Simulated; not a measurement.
# MgO: an energy map of one atom

This session takes MgO and sets out to map the energy of atom 2 (O) over a plane.

The COD cell was measured well above room temperature, so it is larger than a cold one.

Computed with an electronic-structure code (DFT PBE, scalar-relativistic, plane waves, PAW, unless a step's input says otherwise).

### Step 1. The system as given

It takes space group Fm-3m (No. 225, cubic). The conventional cell has a = 4.270 Å, b = 4.270 Å, c = 4.270 Å, α = 90.00°, β = 90.00°, γ = 90.00°. Around Mg (site symmetry m-3m) lie 6 O at 2.14 Å. O (site symmetry m-3m) has 6 Mg at 2.14 Å in its first shell of neighbours.

Structure file:

```cif
data_structure
_symmetry_space_group_name_H-M 'P 1'
_symmetry_Int_Tables_number 1
_cell_length_a 3.0196
_cell_length_b 3.0196
_cell_length_c 3.0196
_cell_angle_alpha 60.000
_cell_angle_beta 60.000
_cell_angle_gamma 60.000
_cell_volume 19.47
loop_
_atom_site_label
_atom_site_type_symbol
_atom_site_fract_x
_atom_site_fract_y
_atom_site_fract_z
_atom_site_occupancy
Mg1 Mg 0.00000 0.00000 0.00000 1
O1 O 0.50000 0.50000 0.50000 1
```

The cell is taken as given, not relaxed at this level.

### Step 2. The reference cell

Reference values: F = -2494.1377 eV; pressure -1.69 GPa; largest force 0.000 eV/Å; gap on the mesh 4.35 eV. It was computed beforehand with the settings of the runs below.

### Step 3. Setting up an energy map of one atom

Atom 2 (O) is moved by p along (0.707, 0.707, 0.000) and q along (0.000, 0.000, 1.000) (Å), all else fixed; its images in the other cells move with it. Points alike by symmetry are run once.

### Step 4. p = -0.600, q = -0.600

The input, input.yaml:

```yaml
crystal:
  lattice:
    - [0.0, 2.13515, 2.13515]
    - [2.13515, 0.0, 2.13515]
    - [2.13515, 2.13515, 0.0]
  atoms:
    - { symbol: Mg, position: [0.0, 0.0, 0.0] }
    - { symbol: O, position: [0.3594946491, 0.3594946491, 0.4418007781] }
basis:
  ecutwfc: 420
kpoints:
  mp_grid: { grid: [10, 10, 10] }
hamiltonian:
  xc: pbe
scf:
  occupations: { method: gaussian, width: 0.05 }
output:
  forces: true
  stress: true
  eigenvalues: true
```

Command:

```sh
dft run input.yaml --threads 1 --pin off --max-ram 2560MiB --backend cpu --events-out ev --progress --plain --runs-dir out
```

The program printed:

```text
Warning: RAYON_NUM_THREADS=1 ignored (pool sized by the plan → 1); use --threads N
Engine: dft, aarch64-unknown-linux-gnu
Pseudopotentials: kind: paw
Pseudopotential: Mg, paw, valence charge 10, recommended cutoff 420 eV (normal), Mg.paw
Pseudopotential: O, paw, valence charge 6, recommended cutoff 420 eV (normal), O.paw
Functional definition: PBE
  parameter kappa = 0.804
  parameter beta = 0.06672455060314922
  exchange = pbe_x(kappa = kappa, mu = beta*pi^2/3)
  correlation = pbe_c(beta = beta)
Crystal: 2 atoms, lattice volume = 19.468 Å³
Basis set: ecut = 420 eV, 339 PW (Γ), exchange–correlation on 48×48×48 points (8 copies of the dense FFT grid, shifted against one another)
Bands: 12, of which v1, the nominal top of the filled ones, is band 8 counted from 1 (7 counted from 0)
Symmetry: 2 space group operations
Space group: Cm (ITA 8), of the structure as read, at distance tolerance 2.7e-5 Å
k-points: 282 of 1000 (time reversal used)
Non-local potential: Mg, projectors of the file, l = 0: 3, l = 1: 2, l = 2: 1
Non-local potential: O, projectors of the file, l = 0: 2, l = 1: 2, l = 2: 1
PAW form: soft (Blöchl's): semilocal exchange-correlation on the pseudo side does not see the compensation charge
PAW one-centre angular grid: Mg, 110 points (default); XC on 64 Gauss nodes
PAW one-centre angular grid: O, 110 points (default); XC on 64 Gauss nodes
Initial density: superposition of atomic densities (neutral atoms: chi_scale 0, normalization atom), corrected by the library's trained network
Initial wavefunctions: pseudopotential atomic-orbital guess
Functional: x = pbe(κ = 0.804, μ = 0.2195149727645171), c = pbe(β = 0.06672455060314922)
SCF iter   1: F=—  HF=-2492.586523 eV  |F-HF|=—  |Δ(HF+E_count)|=         —  Δρ=2.78e-3  dr2=1.25e-3  ethr=1.77e-3  ⟨swp⟩=5.6  Hψ=20630  notcnv=0
preconditioner: auto → none  [insulator: Δε(μ)=3.710 eV  Ē_g=18.063 eV  σ=0.050 eV  W_gap=1.00  n_scr=8 (ndim 8)  ℏωp=23.8 eV  f_vac=0.000  D(μ)=0.00/eV (n_scr^D=0)  ε∞_Penn≈2.7]
SCF iter   2: F=—  HF=-2492.586198 eV  |F-HF|=—  |Δ(HF+E_count)|=   3.25e-4  Δρ=1.24e-3  dr2=2.37e-4  ethr=7.78e-6  ⟨swp⟩=2.0  Hψ=6905  notcnv=0
SCF iter   3: F=—  HF=-2492.586144 eV  |F-HF|=—  |Δ(HF+E_count)|=   5.40e-5  Δρ=1.81e-4  dr2=3.44e-6  ethr=1.48e-6  ⟨swp⟩=2.0  Hψ=4269  notcnv=0
SCF iter   4: F=—  HF=-2492.586143 eV  |F-HF|=—  |Δ(HF+E_count)|=   9.17e-7  Δρ=3.79e-5  dr2=1.34e-7  ethr=2.15e-8  ⟨swp⟩=2.0  Hψ=5392  notcnv=0
iter 5 did not close the SCF: its close was put off for the readings that it lacked (scf_convergence_deferred on its scf_iter line)
SCF iter   5: F=-2492.586143 eV  HF=-2492.586143 eV  |F-HF|=1.13e-9  |Δ(HF+E_count)|=   1.32e-7  Δρ=5.68e-6  dr2=3.36e-9  ethr=8.37e-10  ⟨swp⟩=2.1  Hψ=4331  notcnv=0
SCF iter   6: F=-2492.586143 eV  HF=-2492.586143 eV  |F-HF|=3.96e-11  |Δ(HF+E_count)|=   1.90e-9  Δρ=7.96e-7  dr2=5.46e-11  ethr=2.10e-11  ⟨swp⟩=2.0  Hψ=10448  notcnv=0
SCF 1 converged in 6 iterations: F = -2492.586143 eV  dr2 = 5.46e-11
SCF converged after 6 iterations
Free energy (F): -2492.586143 eV
Harris-Foulkes:  -2492.586143 eV  (|F-HF|=3.96e-11)
Internal energy: -2492.586143 eV  (E = F + TS)
E sigma→0 (E₀):  -2492.586143 eV
Fermi energy:    9.501213 eV
--- Per-component energies (eV) ---
  E_band       = -298.485971
  E_kinetic    = 259.701344
  E_local      = -1731.359023  (includes V_loc(G=0)·N_el)
  E_nonlocal   = 143.920577
  E_hartree    = 612.642818
  E_xc         = -106.200780
  E_vxc        = -136.122255  (∫ρ·V_xc dr)
  E_paw        = -449.165155  (= ΣΔE_a)
  E_vpaw       = -59.914734  (= ΣTr[D̂ρ^β])
  E_aug_tail   = 0.002499  (compensation charges beyond the density's cutoff)
  E_ewald      = -1222.128422
  E_smearing   = -0.000000  (= −TS)
  E_closure    = -0.000000  (closes the sum)
  Σ components = -2492.586143   (vs F -2492.586143, Δ=0.00e0)
--- Forces (eV/Å), atoms counted from 1 ---
  atom   1  Mg     0.53001703     0.53001703    -5.26395364
  atom   2  O     -0.53001630    -0.53001630     5.26395490
  max |Σ_I F_I| component: 1.26e-6 eV/Å
--- Stress (GPa, compression-positive) ---
       27.403362      -3.123254     -23.492562
       -3.123254      27.403362     -23.492562
      -23.492548     -23.492548      83.950200
  P = ⅓ Tr σ = 46.2523 GPa (462.523 kbar)
--- Band table (eV; the first three rows and the last of 282) ---
  k-point 0: bands = ["-64.2663", "-31.0722", "-30.9820", "-30.9486", "-9.6636", "6.7707", "6.8325", "7.6438", "11.3586", "23.7404", "24.4419", "25.3332"]
  k-point 1: bands = ["-64.2655", "-31.0731", "-30.9931", "-30.9502", "-9.5624", "6.2937", "6.8251", "7.5757", "11.9052", "22.2858", "24.3672", "26.0925"]
  k-point 2: bands = ["-64.2632", "-31.0756", "-31.0217", "-30.9545", "-9.2876", "5.2692", "6.8099", "7.4752", "13.0366", "20.4119", "23.9341", "25.9512"]
  k-point 281: bands = ["-64.2593", "-31.1384", "-30.9922", "-30.9573", "-8.6114", "3.2636", "6.3438", "6.4133", "16.3866", "18.7223", "23.5433", "23.7073"]
```

Run time: 4.9 s. Hardware: 1 thread of Arm Neoverse V2, shared host; peak memory 0.34 GiB.

### Step 5. Point p = -0.600, q = 0.000

Changes to input.yaml since step 4:

```diff
@@ -7,3 +7,3 @@
     - { symbol: Mg, position: [0.0, 0.0, 0.0] }
-    - { symbol: O, position: [0.3594946491, 0.3594946491, 0.4418007781] }
+    - { symbol: O, position: [0.5, 0.5, 0.3012954272] }
 basis:
```

Command:

```sh
dft run input.yaml --threads 1 --pin off --max-ram 2560MiB --backend cpu --events-out ev --progress --plain --runs-dir out
```

The program printed:

```text
[... 33 lines left out ...]
SCF 1 converged in 6 iterations: F = -2493.140964 eV  dr2 = 3.44e-11
SCF converged after 6 iterations
Free energy (F): -2493.140964 eV
Harris-Foulkes:  -2493.140964 eV  (|F-HF|=3.87e-11)
Internal energy: -2493.140964 eV  (E = F + TS)
E sigma→0 (E₀):  -2493.140964 eV
Fermi energy:    9.551724 eV
--- Per-component energies (eV) ---
  E_band       = -299.471052
  E_kinetic    = 257.895510
  E_local      = -1692.845316  (includes V_loc(G=0)·N_el)
  E_nonlocal   = 143.461480
  E_hartree    = 594.266636
  E_xc         = -105.733544
  E_vxc        = -135.502775  (∫ρ·V_xc dr)
  E_paw        = -449.532821  (= ΣΔE_a)
  E_vpaw       = -61.015812  (= ΣTr[D̂ρ^β])
  E_aug_tail   = 0.002487  (compensation charges beyond the density's cutoff)
  E_ewald      = -1240.655396
  E_smearing   = -0.000000  (= −TS)
  E_closure    = 0.000000  (closes the sum)
  Σ components = -2493.140964   (vs F -2493.140964, Δ=0.00e0)
--- Forces (eV/Å), atoms counted from 1 ---
  atom   1  Mg    -2.69812804    -2.69812804     0.00000000
  atom   2  O      2.69812701     2.69812701     0.00000000
  max |Σ_I F_I| component: 1.02e-6 eV/Å
--- Stress (GPa, compression-positive) ---
       46.139272     -18.947432       0.000000
      -18.947432      46.139272       0.000000
       -0.000000       0.000000      -6.102495
  P = ⅓ Tr σ = 28.7253 GPa (287.253 kbar)
--- Band table (eV; the first three rows and the last of 171) ---
  k-point 0: bands = ["-64.4812", "-31.2491", "-31.2093", "-31.1771", "-9.5616", "7.0056", "7.4058", "7.4221", "11.6224", "23.1206", "24.6346", "24.9023"]
  k-point 1: bands = ["-64.4805", "-31.2545", "-31.2120", "-31.1780", "-9.4670", "6.7581", "6.9564", "7.4042", "12.2675", "22.7353", "23.2934", "24.8438"]
  k-point 2: bands = ["-64.4786", "-31.2700", "-31.2174", "-31.1803", "-9.2091", "5.5420", "6.8349", "7.2921", "13.5353", "20.7865", "23.5868", "24.8264"]
  k-point 170: bands = ["-64.4713", "-31.2782", "-31.2752", "-31.2042", "-8.1989", "3.7135", "5.9198", "6.2573", "15.8071", "17.9558", "20.3560", "25.2411"]
```

Run time: 4.3 s. Hardware: 1 thread of Arm Neoverse V2, shared host; peak memory 0.31 GiB.

### Step 6. p = 0.000, q = -0.600

Changes to input.yaml since step 5:

```diff
@@ -7,3 +7,3 @@
     - { symbol: Mg, position: [0.0, 0.0, 0.0] }
-    - { symbol: O, position: [0.5, 0.5, 0.3012954272] }
+    - { symbol: O, position: [0.3594946491, 0.3594946491, 0.6405053509] }
 basis:
```

Command:

```sh
dft run input.yaml --threads 1 --pin off --max-ram 2560MiB --backend cpu --events-out ev --progress --plain --runs-dir out
```

The program printed:

```text
[... 32 lines left out ...]
SCF 1 converged in 6 iterations: F = -2491.962945 eV  dr2 = 3.83e-11
SCF converged after 6 iterations
Free energy (F): -2491.962945 eV
Harris-Foulkes:  -2491.962945 eV  (|F-HF|=0.00e0)
Internal energy: -2491.962945 eV  (E = F + TS)
E sigma→0 (E₀):  -2491.962945 eV
Fermi energy:    9.480213 eV
--- Per-component energies (eV) ---
  E_band       = -299.516430
  E_kinetic    = 259.132847
  E_local      = -1714.038790  (includes V_loc(G=0)·N_el)
  E_nonlocal   = 144.341783
  E_hartree    = 603.588829
  E_xc         = -105.950718
  E_vxc        = -135.784173  (∫ρ·V_xc dr)
  E_paw        = -449.361143  (= ΣΔE_a)
  E_vpaw       = -60.348369  (= ΣTr[D̂ρ^β])
  E_aug_tail   = 0.002485  (compensation charges beyond the density's cutoff)
  E_ewald      = -1229.678239
  E_smearing   = -0.000000  (= −TS)
  E_closure    = 0.000000  (closes the sum)
  Σ components = -2491.962945   (vs F -2491.962945, Δ=0.00e0)
--- Forces (eV/Å), atoms counted from 1 ---
  atom   1  Mg    -0.00000000     0.00000000   -12.85163052
  atom   2  O      0.00000000     0.00000000    12.85162629
  max |Σ_I F_I| component: 4.23e-6 eV/Å
--- Stress (GPa, compression-positive) ---
       -6.344013       0.000000       0.000000
        0.000000      -6.344013       0.000000
        0.000000       0.000000     155.178241
  P = ⅓ Tr σ = 47.4967 GPa (474.967 kbar)
--- Band table (eV; the first three rows and the last of 102) ---
  k-point 0: bands = ["-64.5071", "-31.3652", "-31.1955", "-31.1955", "-9.4867", "7.2194", "7.2602", "7.2602", "11.6292", "23.7625", "24.4331", "24.4331"]
  k-point 1: bands = ["-64.5064", "-31.3695", "-31.2004", "-31.1966", "-9.3904", "6.5707", "7.2228", "7.3132", "12.2114", "22.2723", "24.3439", "24.5157"]
  k-point 2: bands = ["-64.5044", "-31.3813", "-31.2123", "-31.1993", "-9.1281", "5.4335", "7.1298", "7.2223", "13.3911", "20.4559", "24.2636", "24.4195"]
  k-point 101: bands = ["-64.4961", "-31.4547", "-31.2251", "-31.2251", "-8.1334", "4.2326", "6.2322", "6.2322", "15.6455", "16.7450", "19.8945", "26.0375"]
```

It took 2 s on 1 thread of Arm Neoverse V2, shared host; peak memory 0.28 GiB.

### Step 7. p = -0.600, q = -0.300

Changes to input.yaml since step 6:

```diff
@@ -7,3 +7,3 @@
     - { symbol: Mg, position: [0.0, 0.0, 0.0] }
-    - { symbol: O, position: [0.3594946491, 0.3594946491, 0.6405053509] }
+    - { symbol: O, position: [0.4297473245, 0.4297473245, 0.3715481026] }
 basis:
```

Command:

```sh
dft run input.yaml --threads 1 --pin off --max-ram 2560MiB --backend cpu --events-out ev --progress --plain --runs-dir out
```

The program printed:

```text
[... 32 lines left out ...]
SCF 1 converged in 6 iterations: F = -2493.181871 eV  dr2 = 6.71e-11
SCF converged after 6 iterations
Free energy (F): -2493.181871 eV
Harris-Foulkes:  -2493.181871 eV  (|F-HF|=6.14e-11)
Internal energy: -2493.181871 eV  (E = F + TS)
E sigma→0 (E₀):  -2493.181871 eV
Fermi energy:    9.591765 eV
--- Per-component energies (eV) ---
  E_band       = -299.217744
  E_kinetic    = 258.171528
  E_local      = -1699.812851  (includes V_loc(G=0)·N_el)
  E_nonlocal   = 143.480392
  E_hartree    = 597.719777
  E_xc         = -105.818216
  E_vxc        = -135.616435  (∫ρ·V_xc dr)
  E_paw        = -449.491668  (= ΣΔE_a)
  E_vpaw       = -60.882509  (= ΣTr[D̂ρ^β])
  E_aug_tail   = 0.002490  (compensation charges beyond the density's cutoff)
  E_ewald      = -1237.433321
  E_smearing   = -0.000000  (= −TS)
  E_closure    = 0.000000  (closes the sum)
  Σ components = -2493.181871   (vs F -2493.181871, Δ=0.00e0)
--- Forces (eV/Å), atoms counted from 1 ---
  atom   1  Mg    -2.00471142    -2.00471142    -0.10233332
  atom   2  O      2.00471127     2.00471127     0.10233290
  max |Σ_I F_I| component: 4.25e-7 eV/Å
--- Stress (GPa, compression-positive) ---
       39.149429     -14.943696      -6.493070
      -14.943696      39.149429      -6.493070
       -6.493073      -6.493073      12.682022
  P = ⅓ Tr σ = 30.3270 GPa (303.270 kbar)
--- Band table (eV; the first three rows and the last of 282) ---
  k-point 0: bands = ["-64.4208", "-31.2119", "-31.1227", "-31.1170", "-9.5942", "6.9608", "7.0679", "7.6202", "11.5634", "23.4901", "24.0059", "25.7050"]
  k-point 1: bands = ["-64.4200", "-31.2137", "-31.1304", "-31.1181", "-9.4978", "6.5054", "6.9277", "7.5861", "12.1519", "22.3577", "23.5691", "25.6366"]
  k-point 2: bands = ["-64.4180", "-31.2194", "-31.1494", "-31.1211", "-9.2353", "5.3742", "6.8468", "7.4995", "13.3397", "20.4484", "23.5861", "25.3465"]
  k-point 281: bands = ["-64.4137", "-31.2806", "-31.1312", "-31.1253", "-8.4972", "3.2559", "6.4740", "6.6010", "16.0575", "19.0560", "23.5252", "23.7228"]
```

It took 5 s on 1 thread of Arm Neoverse V2, shared host; peak memory 0.34 GiB.

### Step 8. Point p = -0.300, q = -0.600

Changes to input.yaml since step 7:

```diff
@@ -7,3 +7,3 @@
     - { symbol: Mg, position: [0.0, 0.0, 0.0] }
-    - { symbol: O, position: [0.4297473245, 0.4297473245, 0.3715481026] }
+    - { symbol: O, position: [0.3594946491, 0.3594946491, 0.5411530645] }
 basis:
```

Command:

```sh
dft run input.yaml --threads 1 --pin off --max-ram 2560MiB --backend cpu --events-out ev --progress --plain --runs-dir out
```

The program printed:

```text
[... 32 lines left out ...]
SCF 1 converged in 6 iterations: F = -2492.209111 eV  dr2 = 4.19e-11
SCF converged after 6 iterations
Free energy (F): -2492.209111 eV
Harris-Foulkes:  -2492.209111 eV  (|F-HF|=4.55e-12)
Internal energy: -2492.209111 eV  (E = F + TS)
E sigma→0 (E₀):  -2492.209111 eV
Fermi energy:    9.493877 eV
--- Per-component energies (eV) ---
  E_band       = -299.190625
  E_kinetic    = 259.241517
  E_local      = -1718.102027  (includes V_loc(G=0)·N_el)
  E_nonlocal   = 144.169085
  E_hartree    = 605.809337
  E_xc         = -106.016823
  E_vxc        = -135.874257  (∫ρ·V_xc dr)
  E_paw        = -449.307779  (= ΣΔE_a)
  E_vpaw       = -60.246208  (= ΣTr[D̂ρ^β])
  E_aug_tail   = 0.002507  (compensation charges beyond the density's cutoff)
  E_ewald      = -1228.004928
  E_smearing   = -0.000000  (= −TS)
  E_closure    = 0.000000  (closes the sum)
  Σ components = -2492.209111   (vs F -2492.209111, Δ=0.00e0)
--- Forces (eV/Å), atoms counted from 1 ---
  atom   1  Mg     0.99038364     0.99038364   -10.55208013
  atom   2  O     -0.99038334    -0.99038334    10.55207669
  max |Σ_I F_I| component: 3.44e-6 eV/Å
--- Stress (GPa, compression-positive) ---
        3.369885       1.442018     -17.626894
        1.442018       3.369885     -17.626894
      -17.626885     -17.626885     131.824320
  P = ⅓ Tr σ = 46.1880 GPa (461.880 kbar)
--- Band table (eV; the first three rows and the last of 282) ---
  k-point 0: bands = ["-64.4335", "-31.2612", "-31.1434", "-31.1190", "-9.5436", "7.0347", "7.1337", "7.4315", "11.5478", "23.4800", "24.4278", "25.4018"]
  k-point 1: bands = ["-64.4327", "-31.2653", "-31.1501", "-31.1204", "-9.4440", "6.4734", "7.1110", "7.4396", "12.0982", "22.0389", "24.4269", "25.3068"]
  k-point 2: bands = ["-64.4305", "-31.2776", "-31.1658", "-31.1239", "-9.1729", "5.3824", "7.0556", "7.3826", "13.2245", "20.2259", "24.1465", "25.0183"]
  k-point 281: bands = ["-64.4262", "-31.3127", "-31.1737", "-31.1282", "-8.4488", "3.2176", "6.6320", "6.7052", "15.7792", "18.8137", "23.6005", "23.6052"]
```

It took 5 s on 1 thread of Arm Neoverse V2, shared host; peak memory 0.34 GiB.

[end of part 1 of 2]
